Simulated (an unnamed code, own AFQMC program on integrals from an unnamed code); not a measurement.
# NbOF₃ (singlet): quantum Monte Carlo beside coupled cluster, def2-TZVP

How near does AFQMC come to the top of the ladder for NbOF₃ (singlet)?

Computed with the unnamed code, Gaussian basis, and an in-house AFQMC program on its integrals; all values are calculated. Level: def2-TZVP, frozen cores.

The runs, in order: PBE (unrestricted); CCSD(T) on RHF; CCSD(T) on RHF; r2SCAN (unrestricted); CCSD(T) on RHF; PBE0 (unrestricted); B3LYP (unrestricted); wB97M-V (unrestricted); B2PLYP (unrestricted); Phaseless AFQMC, CISD trial on RHF; UHF.

1 further run of the same task is left out (it didn't finish).

### 1 What is computed

The geometry is a PBE0/def2-SVP stationary point (not a proven minimum). No spin-orbit coupling is included. Elements past krypton take def2 core potentials.

5 atoms, charge 0, spin multiplicity 1.

Atoms are counted from 1 here; the program's logs count them from 0.

Bond lengths: O1–Nb2 1.679 Å, Nb2–F3 1.857 Å, Nb2–F4 1.857 Å, Nb2–F5 1.857 Å. Angles: O1–Nb2–F3 107.6°, O1–Nb2–F4 107.6°, O1–Nb2–F5 107.6°, F3–Nb2–F4 111.3°, F3–Nb2–F5 111.3°, F4–Nb2–F5 111.3°.

As a file:

```xyz
5

O     0.5141   -0.9214    1.3129
Nb    0.0103   -0.0154   -0.0073
F    -1.3545    1.1041    0.5679
F    -0.5913   -1.1996   -1.3044
F     1.4713    0.9585   -0.6105
```

### 2 PBE (unrestricted)

in.yaml

```yaml
crystal:
  periodic: [false, false, false]
  atoms:
    - {symbol: O, position_ang: [0.514145, -0.921403, 1.312897]}
    - {symbol: Nb, position_ang: [0.010307, -0.015369, -0.007325]}
    - {symbol: F, position_ang: [-1.354498, 1.104089, 0.567908]}
    - {symbol: F, position_ang: [-0.591345, -1.199558, -1.304411]}
    - {symbol: F, position_ang: [1.471291, 0.958541, -0.610468]}
basis:
  gaussian: {orbitals: def2-TZVP}
magnetization: {spin_polarized: true, initial_magnetization: 0}
hamiltonian: {xc: {name: PBE}}
output: {orbitals: {seedname: orbitals}}
```

The run is started by

```bash
$ dft run in.yaml --threads 1 --pin off --events-out ev --progress --plain --max-ram 8192MiB --backend cpu
```

The log of the run:

```text
Functional definition: PBE
  name "PBE"
  cite "Perdew, Burke & Ernzerhof, Phys. Rev. Lett. 77, 3865 (1996) doi:10.1103/PhysRevLett.77.3865"
  parent pbe
  parameter kappa = 0.804
  parameter beta = 0.06672455060314922
  exchange = pbe_x(kappa = kappa, mu = beta*pi^2/3)
  correlation = pbe_c(beta = beta)
937 factors; their error is unknown
mean field evaluation 1: about -11736.6963 eV, gradient 7.0e1 eV
mean field evaluation 2: about -11502.1185 eV, gradient 2.3e2 eV
mean field evaluation 4: about -11744.3222 eV, gradient 4.7e1 eV
mean field evaluation 8: about -11751.6948 eV, gradient 4.7e-1 eV
mean field evaluation 16: about -11751.6926 eV, gradient 1.9e-3 eV
mean field -11751.69264744 eV, -431.8667392101 hartree, gradient 1.8e-5 eV, S^2 0.000000; 0 other end points of the search recorded, 0 dependent functions left out
reference -11751.69271701 eV, -431.8667417668 hartree; 24, 24 occupied and 140, 140 virtual orbitals, 937 factors
Total energy: -11751.69271701 eV, -431.8667417668 hartree
```

Wall time 4.5 s (1 thread of AMD EPYC 7R13 (Zen 3), shared host); peak memory 0.73 GiB.

From the report: ⟨S²⟩ of the determinant 0.000 (pure singlet: 0.00).

### 3 CCSD(T) on RHF

in.yaml, as its differences from that of step 2:

```diff
@@ -10,4 +10,3 @@
   gaussian: {orbitals: def2-TZVP}
-magnetization: {spin_polarized: true, initial_magnetization: 0}
-hamiltonian: {xc: {name: PBE}}
-output: {orbitals: {seedname: orbitals}}
+magnetization: {spin_polarized: false}
+correlation: {method: ccsd_t, electrons: outside_noble_gas, hamiltonian_folder: ham}
```

The run is started by

```bash
$ dft run in.yaml --threads 1 --pin off --events-out ev --progress --plain --max-ram 24576MiB --backend cuda --devices 0, --max-vram 18GiB
```

The log of the run, cut to the lines that bear on the results:

```text
Functional definition: HF
  name "HF"
  cite "Fock, Z. Phys. 61, 126 (1930) doi:10.1007/BF01340294"
  parent pbe
[...]
1184 factors; integrals over basis functions are off by at most 8.6e-4 eV
[...]
mean field -11699.83042430 eV, -429.9608376631 hartree, gradient 2.7e-6 eV, S^2 0.000000; 0 other end points of the search recorded, 0 dependent functions left out
8 core orbitals not correlated: weight in the atoms' cores, before any rotation towards them, 0.929 or more for the frozen orbitals, at most 0.066 for the correlated occupied ones
reference -11699.83042430 eV, -429.9608376631 hartree; 16, 16 occupied and 140, 140 virtual orbitals, 1184 factors
second order -32.51573550 eV of doubles, -0.00000000 eV of singles
cycle   1  -29.88399637 eV  change     2.6e0 eV  update   2.4e-1
[...]
cycle  12  -31.31955764 eV  change    6.2e-6 eV  update   6.6e-6
perturbative correction -1.38254318 eV, -0.0508075246 hartree
Total energy: -11732.53252511 eV, -431.1626177016 hartree
```

Run time: 6 s. Hardware: 1 × NVIDIA H100 80GB HBM3 with 1 thread of AMD EPYC 7R13 (Zen 3), shared host; peak host memory 0.79 GiB.

From the report: correlation -32.7021 eV; T1 0.022; largest double amplitude 0.04.

This run also writes the integrals to the folder ham.

### 4 CCSD(T) on RHF

in.yaml, as its differences from that of step 3:

```diff
@@ -9,4 +9,4 @@
 basis:
-  gaussian: {orbitals: def2-TZVP}
+  gaussian: {orbitals: def2-TZVPP}
 magnetization: {spin_polarized: false}
-correlation: {method: ccsd_t, electrons: outside_noble_gas, hamiltonian_folder: ham}
+correlation: {method: ccsd_t, electrons: outside_noble_gas}
```

Launched as before.

The log of the run, cut to the lines that bear on the results:

```text
Functional definition: HF
  name "HF"
  cite "Fock, Z. Phys. 61, 126 (1930) doi:10.1007/BF01340294"
  parent pbe
[...]
1215 factors; integrals over basis functions are off by at most 6.4e-4 eV
[...]
mean field -11700.19345907 eV, -429.9741789447 hartree, gradient 2.9e-6 eV, S^2 0.000000; 0 other end points of the search recorded, 0 dependent functions left out
8 core orbitals not correlated: weight in the atoms' cores, before any rotation towards them, 0.927 or more for the frozen orbitals, at most 0.067 for the correlated occupied ones
reference -11700.19345907 eV, -429.9741789447 hartree; 16, 16 occupied and 156, 156 virtual orbitals, 1215 factors
second order -32.74908011 eV of doubles, -0.00000000 eV of singles
cycle   1  -30.11188554 eV  change     2.6e0 eV  update   2.4e-1
[...]
cycle  12  -31.57184824 eV  change    7.8e-6 eV  update   7.1e-6
perturbative correction -1.42077286 eV, -0.0522124396 hartree
Total energy: -11733.18608017 eV, -431.1866354071 hartree
```

It took 3.4 s on 1 × NVIDIA H100 80GB HBM3 with 1 thread of AMD EPYC 7R13 (Zen 3), shared host; peak host memory 0.79 GiB.

From the report: correlation -32.9926 eV; T1 0.022; largest double amplitude 0.04.

### 5 r2SCAN (unrestricted)

in.yaml, as its differences from that of step 4:

```diff
@@ -9,4 +9,4 @@
 basis:
-  gaussian: {orbitals: def2-TZVPP}
-magnetization: {spin_polarized: false}
-correlation: {method: ccsd_t, electrons: outside_noble_gas}
+  gaussian: {orbitals: def2-TZVP}
+magnetization: {spin_polarized: true, initial_magnetization: 0}
+hamiltonian: {xc: {name: r2SCAN}}
```

The run is started by

```bash
$ dft run in.yaml --threads 1 --pin off --events-out ev --progress --plain --max-ram 8192MiB --backend cpu
```

The log of the run:

```text
Functional definition: r2SCAN
  name "r2SCAN"
  cite "Furness, Kaplan, Ning, Perdew & Sun, J. Phys. Chem. Lett. 11, 8208 (2020) doi:10.1021/acs.jpclett.0c02405"
  cite "Furness, Kaplan, Ning, Perdew & Sun, J. Phys. Chem. Lett. 11, 9248 (2020) doi:10.1021/acs.jpclett.0c03077"
  parent r2scan
  parameter k0 = 0.174
  parameter k1 = 0.065
  parameter a1 = 4.9479
  exchange = r2scan_x(k0 = k0, k1 = k1, a1 = a1)
  correlation = r2scan_c
937 factors; their error is unknown
mean field evaluation 1: about -11742.9453 eV, gradient 6.8e1 eV
mean field evaluation 2: about -11527.5248 eV, gradient 2.2e2 eV
mean field evaluation 4: about -11751.9917 eV, gradient 4.0e1 eV
mean field evaluation 8: about -11757.2143 eV, gradient 1.9e-1 eV
mean field evaluation 16: about -11757.2109 eV, gradient 6.3e-4 eV
mean field -11757.21091307 eV, -432.0695317317 hartree, gradient 1.5e-5 eV, S^2 0.000000; 0 other end points of the search recorded, 0 dependent functions left out
reference -11757.21093580 eV, -432.0695325669 hartree; 24, 24 occupied and 140, 140 virtual orbitals, 937 factors
Total energy: -11757.21093580 eV, -432.0695325669 hartree
```

Wall time 9.5 s (1 thread of AMD EPYC 7R13 (Zen 3), shared host); peak memory 0.73 GiB.

From the report: ⟨S²⟩ of the determinant 0.000 (pure singlet: 0.00).

### 6 CCSD(T) on RHF

in.yaml, as its differences from that of step 5:

```diff
@@ -9,4 +9,4 @@
 basis:
-  gaussian: {orbitals: def2-TZVP}
-magnetization: {spin_polarized: true, initial_magnetization: 0}
-hamiltonian: {xc: {name: r2SCAN}}
+  gaussian: {orbitals: "def2-QZVPP.json"}
+magnetization: {spin_polarized: false}
+correlation: {method: ccsd_t, electrons: outside_noble_gas}
```

The run is started by

```bash
$ dft run in.yaml --threads 1 --pin off --events-out ev --progress --plain --max-ram 24576MiB --backend cuda --devices 0, --max-vram 18GiB
```

The log of the run, cut to the lines that bear on the results:

```text
Functional definition: HF
  name "HF"
  cite "Fock, Z. Phys. 61, 126 (1930) doi:10.1007/BF01340294"
  parent pbe
[...]
2006 factors; integrals over basis functions are off by at most 4.6e-4 eV
[...]
mean field -11700.78247277 eV, -429.9958247990 hartree, gradient 2.2e-6 eV, S^2 0.000000; 0 other end points of the search recorded, 0 dependent functions left out
8 core orbitals not correlated: weight in the atoms' cores, before any rotation towards them, 0.926 or more for the frozen orbitals, at most 0.068 for the correlated occupied ones
reference -11700.78247277 eV, -429.9958247990 hartree; 16, 16 occupied and 285, 285 virtual orbitals, 2006 factors
second order -35.42175891 eV of doubles, -0.00000000 eV of singles
cycle   1  -32.52271918 eV  change     2.9e0 eV  update   2.4e-1
[...]
cycle  12  -33.99714280 eV  change    1.0e-5 eV  update   7.1e-6
perturbative correction -1.60383246 eV, -0.0589397559 hartree
Total energy: -11736.38344803 eV, -431.3041365085 hartree
```

Wall time 6 s (1 × NVIDIA H100 80GB HBM3 with 1 thread of AMD EPYC 7R13 (Zen 3), shared host); peak host memory 0.87 GiB.

From the report: correlation -35.6010 eV; T1 0.021; largest double amplitude 0.04.

### 7 PBE0 (unrestricted)

in.yaml, as its differences from that of step 6:

```diff
@@ -9,4 +9,5 @@
 basis:
-  gaussian: {orbitals: "def2-QZVPP.json"}
-magnetization: {spin_polarized: false}
-correlation: {method: ccsd_t, electrons: outside_noble_gas}
+  gaussian: {orbitals: def2-TZVP}
+magnetization: {spin_polarized: true, initial_magnetization: 0}
+hamiltonian: {xc: {name: PBE0}}
+output: {orbitals: {seedname: orbitals}}
```

The run is started by

```bash
$ dft run in.yaml --threads 1 --pin off --events-out ev --progress --plain --max-ram 8192MiB --backend cpu
```

The log of the run:

```text
Functional definition: PBE0
  name "PBE0"
  cite "Adamo & Barone, J. Chem. Phys. 110, 6158 (1999) doi:10.1063/1.478522"
  cite "Perdew, Burke & Ernzerhof, Phys. Rev. Lett. 77, 3865 (1996) doi:10.1103/PhysRevLett.77.3865"
  parent pbe
  parameter a = 0.25
  parameter kappa = 0.804
  parameter beta = 0.06672455060314922
  exchange = (1 - a)*pbe_x(kappa = kappa, mu = beta*pi^2/3) + a*exact_x
  correlation = pbe_c(beta = beta)
990 factors; their error is unknown
mean field evaluation 1: about -11736.2253 eV, gradient 6.5e1 eV
mean field evaluation 2: about -11577.9950 eV, gradient 2.1e2 eV
mean field evaluation 4: about -11747.8520 eV, gradient 2.5e1 eV
mean field evaluation 8: about -11749.8374 eV, gradient 5.8e-2 eV
mean field evaluation 16: about -11749.9024 eV, gradient 2.1e-5 eV
mean field -11749.90243011 eV, -431.8009499365 hartree, gradient 2.1e-5 eV, S^2 0.000000; 0 other end points of the search recorded, 0 dependent functions left out
reference -11749.90247586 eV, -431.8009516178 hartree; 24, 24 occupied and 140, 140 virtual orbitals, 990 factors
Total energy: -11749.90247586 eV, -431.8009516178 hartree
```

Run time: 6.5 s. Hardware: 1 thread of AMD EPYC 7R13 (Zen 3), shared host; peak memory 0.73 GiB.

From the report: ⟨S²⟩ of the determinant 0.000 (pure singlet: 0.00).

### 8 B3LYP (unrestricted)

in.yaml, as its differences from that of step 7:

```diff
@@ -11,3 +11,2 @@
 magnetization: {spin_polarized: true, initial_magnetization: 0}
-hamiltonian: {xc: {name: PBE0}}
-output: {orbitals: {seedname: orbitals}}
+hamiltonian: {xc: {name: B3LYP}}
```

Launched as before.

The log of the run, cut to the lines that bear on the results:

```text
Functional definition: B3LYP
  name "B3LYP"
  cite "Stephens, Devlin, Chabalowski & Frisch, J. Phys. Chem. 98, 11623 (1994) doi:10.1021/j100096a001"
  cite "Becke, Phys. Rev. A 38, 3098 (1988) doi:10.1103/PhysRevA.38.3098"
  cite "Lee, Yang & Parr, Phys. Rev. B 37, 785 (1988) doi:10.1103/PhysRevB.37.785"
  cite "Vosko, Wilk & Nusair, Can. J. Phys. 58, 1200 (1980) doi:10.1139/p80-159"
[...]
990 factors; their error is unknown
[...]
mean field -11760.80062794 eV, -432.2014513197 hartree, gradient 1.4e-5 eV, S^2 0.000000; 0 other end points of the search recorded, 0 dependent functions left out
reference -11760.80089921 eV, -432.2014612889 hartree; 24, 24 occupied and 140, 140 virtual orbitals, 990 factors
Total energy: -11760.80089921 eV, -432.2014612889 hartree
```

Run time: 7 s. Hardware: 1 thread of AMD EPYC 7R13 (Zen 3), shared host; peak memory 3 GiB.

From the report: ⟨S²⟩ of the determinant 0.000 (pure singlet: 0.00).

### 9 wB97M-V (unrestricted)

in.yaml, as its differences from that of step 8:

```diff
@@ -11,2 +11,3 @@
 magnetization: {spin_polarized: true, initial_magnetization: 0}
-hamiltonian: {xc: {name: B3LYP}}
+hamiltonian: {xc: {name: wB97M-V}}
+output: {orbitals: {seedname: orbitals}}
```

The command is unchanged.

The log of the run, cut to the lines that bear on the results:

```text
Functional definition: wB97M-V
  name "wB97M-V"
  cite "Mardirossian & Head-Gordon, J. Chem. Phys. 144, 214110 (2016) doi:10.1063/1.4952647"
  cite "Becke, J. Chem. Phys. 107, 8554 (1997) doi:10.1063/1.475007"
  cite "Vydrov & Van Voorhis, J. Chem. Phys. 133, 244103 (2010) doi:10.1063/1.3521275"
  # Of w^i u^j: cxij and so on, Table III.
[...]
  gx(w, u) = 1 - cx + cx01*u + cx10*w
  gss(w, u) = css00 + css04*u^4 + css10*w + css20*w^2 + css43*w^4*u^3
  gos(w, u) = cos00 + cos10*w + (cos20 + cos21*u)*w^2 + (cos60 + cos61*u)*w^6
[...]
      + integral(e_c_pw_mod_opposite_spin*gos(b97_w_opposite, b97_u_opposite)) + vv10(b, c)
961 factors; their error is unknown
197 factors; integrals over basis functions are off by at most 8.1e-6 eV
[...]
mean field -11755.30059679 eV, -431.9993289030 hartree, gradient 8.0e-5 eV, S^2 0.000000; 0 other end points of the search recorded, 0 dependent functions left out
reference -11755.30067622 eV, -431.9993318219 hartree; 24, 24 occupied and 140, 140 virtual orbitals, 961 factors
Total energy: -11755.30067622 eV, -431.9993318219 hartree
```

Wall time 18 s (1 thread of AMD EPYC 7R13 (Zen 3), shared host); peak memory 5.3 GiB.

From the report: ⟨S²⟩ of the determinant 0.000 (pure singlet: 0.00).

### 10 B2PLYP (unrestricted)

in.yaml, as its differences from that of step 9:

```diff
@@ -11,3 +11,3 @@
 magnetization: {spin_polarized: true, initial_magnetization: 0}
-hamiltonian: {xc: {name: wB97M-V}}
-output: {orbitals: {seedname: orbitals}}
+hamiltonian: {xc: {name: B2PLYP}}
+correlation: {electrons: outside_noble_gas}
```

The command is unchanged.

The log of the run, cut to the lines that bear on the results:

```text
Functional definition: B2PLYP
  name "B2PLYP"
  cite "Grimme, J. Chem. Phys. 124, 034108 (2006) doi:10.1063/1.2148954"
  cite "Becke, Phys. Rev. A 38, 3098 (1988) doi:10.1103/PhysRevA.38.3098"
  cite "Lee, Yang & Parr, Phys. Rev. B 37, 785 (1988) doi:10.1103/PhysRevB.37.785"
[...]
1184 factors; integrals over basis functions are off by at most 8.6e-4 eV
[...]
mean field -11739.61375206 eV, -431.4228479922 hartree, gradient 7.8e-6 eV, S^2 0.000000; 2 other end points of the search recorded, 0 dependent functions left out
8 core orbitals not correlated: weight in the atoms' cores, before any rotation towards them, 0.954 or more for the frozen orbitals, at most 0.042 for the correlated occupied ones
reference -11739.61391236 eV, -431.4228538832 hartree; 16, 16 occupied and 140, 140 virtual orbitals, 1184 factors
second order -40.17379969 eV of doubles, -0.00000000 eV of singles
Total energy: -11750.46083828 eV, -431.8214710583 hartree
```

Wall time 16 s (1 thread of AMD EPYC 7R13 (Zen 3), shared host); peak memory 5.3 GiB.

From the report: ⟨S²⟩ of the determinant 0.000 (pure singlet: 0.00).

### 11 Phaseless AFQMC, CISD trial on RHF

It reads the integrals that the CCSD(T) run on this determinant wrote.

The run is started by

```bash
$ afqmc ham --method phaseless --trial cisd --walkers 600 --populations 10 --least-time 60 --time-step 0.005 --steps-per-block 50 --equilibration-blocks 40 --max-blocks 4000 --target-error 0.00034 --factor-cut 1e-05 --seed 9967 --release-times 0.24,0.48,0.8,1.2 --release-step 0.04 --release-every 5 --taylor-order 6
```

The log of the run:

```text
orbitals 156  electrons 16 16  factors 1172 of 1184
reference energy -429.96083766 Eh
CCSD correlation -1.15097301 Eh in 12 cycles, weight of the determinant in the CISD state 0.7736
energy of the start -431.111814 Eh
 block  time / (1/Eh)  mean weight  energy / Eh
     1     0.250  0.9987  -431.085278
     2     0.500  1.0008  -431.117437
     3     0.750  0.9996  -431.134007
     4     1.000  1.0028  -431.145041
     5     1.250  0.9990  -431.149870
     6     1.500  0.9994  -431.143495
     7     1.750  0.9995  -431.160570
     8     2.000  0.9978  -431.160293
     9     2.250  1.0016  -431.164420
    10     2.500  0.9977  -431.178053
    13     3.250  1.0014  -431.154923
    25     6.250  1.0003  -431.160774
    37     9.250  1.0004  -431.163211
    49    12.250  1.0012  -431.170826
    61    15.250  1.0013  -431.174442
    73    18.250  0.9989  -431.158445
    85    21.250  0.9977  -431.163236
    97    24.250  0.9971  -431.176821
   109    27.250  0.9996  -431.174242
   121    30.250  0.9985  -431.160965
   133    33.250  1.0012  -431.171739
   145    36.250  0.9972  -431.156360
   157    39.250  1.0000  -431.168253
   169    42.250  1.0010  -431.170549
   181    45.250  0.9976  -431.173384
   193    48.250  1.0027  -431.164815
   205    51.250  1.0020  -431.158448
   217    54.250  0.9979  -431.168249
   229    57.250  1.0025  -431.168782
   241    60.250  1.0003  -431.162298
   253    63.250  1.0003  -431.168314
   265    66.250  0.9999  -431.161450
   277    69.250  1.0028  -431.152444
   289    72.250  1.0008  -431.164670
   301    75.250  0.9997  -431.166270
   313    78.250  0.9975  -431.174248
   325    81.250  1.0001  -431.174249
   337    84.250  0.9987  -431.165844
   349    87.250  1.0006  -431.164980
   361    90.250  0.9990  -431.166190
   373    93.250  1.0025  -431.150139
   385    96.250  0.9977  -431.182860
   397    99.250  1.0008  -431.160318
   409   102.250  0.9992  -431.150396
   421   105.250  0.9993  -431.157367
   433   108.250  0.9983  -431.162605
   445   111.250  0.9990  -431.169843
   457   114.250  1.0011  -431.168037
   469   117.250  1.0011  -431.167927
   481   120.250  1.0002  -431.164087
error from the spread of 10 populations
released: time / (1/Eh)  energy / Eh  error  mean overlap
  0.24  -431.164566  0.000596  0.9849
  0.48  -431.164122  0.001164  0.9776
  0.80  -431.162991  0.001120  0.9681
  1.20  -431.162392  0.001542  0.9281
energy -431.165375 +/- 0.000698 Eh
```

Energy -11732.6076 ± 0.0190 eV. Caveats: constraint bias not in the error; error above the target.

### 12 UHF

in.yaml, as its differences from that of step 10:

```diff
@@ -11,3 +11,3 @@
 magnetization: {spin_polarized: true, initial_magnetization: 0}
-hamiltonian: {xc: {name: B2PLYP}}
-correlation: {electrons: outside_noble_gas}
+hamiltonian: {xc: hf}
+output: {orbitals: {seedname: orbitals}}
```

The run is started by

```bash
$ dft run in.yaml --threads 1 --pin off --events-out ev --progress --plain --max-ram 24576MiB --backend cuda --devices 0, --max-vram 18GiB
```

The log of the run:

```text
Functional definition: HF
  name "HF"
  cite "Fock, Z. Phys. 61, 126 (1930) doi:10.1007/BF01340294"
  parent pbe
  exchange = exact_x
  correlation = 0
1222 factors; their error is unknown
mean field evaluation 1: about -11689.0328 eV, gradient 5.5e1 eV
mean field evaluation 2: about -11678.3818 eV, gradient 8.1e1 eV
mean field evaluation 4: about -11699.5214 eV, gradient 3.0e0 eV
mean field evaluation 8: about -11699.5520 eV, gradient 6.7e-2 eV
mean field evaluation 16: about -11686.5405 eV, gradient 2.1e1 eV
mean field evaluation 32: about -11697.3705 eV, gradient 3.9e0 eV
mean field evaluation 64: about -11699.8302 eV, gradient 8.9e-2 eV
mean field -11699.83020931 eV, -429.9608297626 hartree, gradient 1.6e-5 eV, S^2 0.000000; 0 other end points of the search recorded, 0 dependent functions left out
reference -11699.83020931 eV, -429.9608297626 hartree; 24, 24 occupied and 140, 140 virtual orbitals, 1222 factors
Total energy: -11699.83020931 eV, -429.9608297626 hartree
```

Run time: 7.5 s. Hardware: 1 × NVIDIA H100 80GB HBM3 with 1 thread of AMD EPYC 7R13 (Zen 3), shared host; peak host memory 5.3 GiB.

From the report: ⟨S²⟩ of the determinant 0.000 (pure singlet: 0.00).

### 13 AFQMC on the ladder

On the RHF determinant, counted from CCSD(T) (a yardstick, not exact):

```csv
level,energy (eV),from CCSD(T) (kcal/mol),statistical error (kcal/mol)
HF,-11699.8304,+754.13,
MP2,-11732.3462,+4.30,
CCSD,-11731.1500,+31.88,
CCSD(T),-11732.5325,0.00,
"Phaseless AFQMC, CISD trial, step 0.005, 600 walkers",-11732.6076,-1.73,0.44
```

The functionals' totals stand on their own zeros and serve differences with other points: PBE -11751.693 eV; r2SCAN -11757.211 eV; PBE0 -11749.902 eV; B3LYP -11760.801 eV; wB97M-V -11755.301 eV; B2PLYP -11750.461 eV.

### 14 Outcome

| quantity | value |
| --- | --- |
| Phaseless AFQMC, CISD trial on RHF from CCSD(T) | -1.73 ± 0.44 kcal/mol |

**Reading.** On RHF the phaseless walk with the CISD trial lies -1.73 kcal/mol from CCSD(T), 4 times its error bar. Error bars are statistical and leave out the constraint, the time step and what remains of the start. Nb carries a core potential, and spin-orbit coupling is left out.
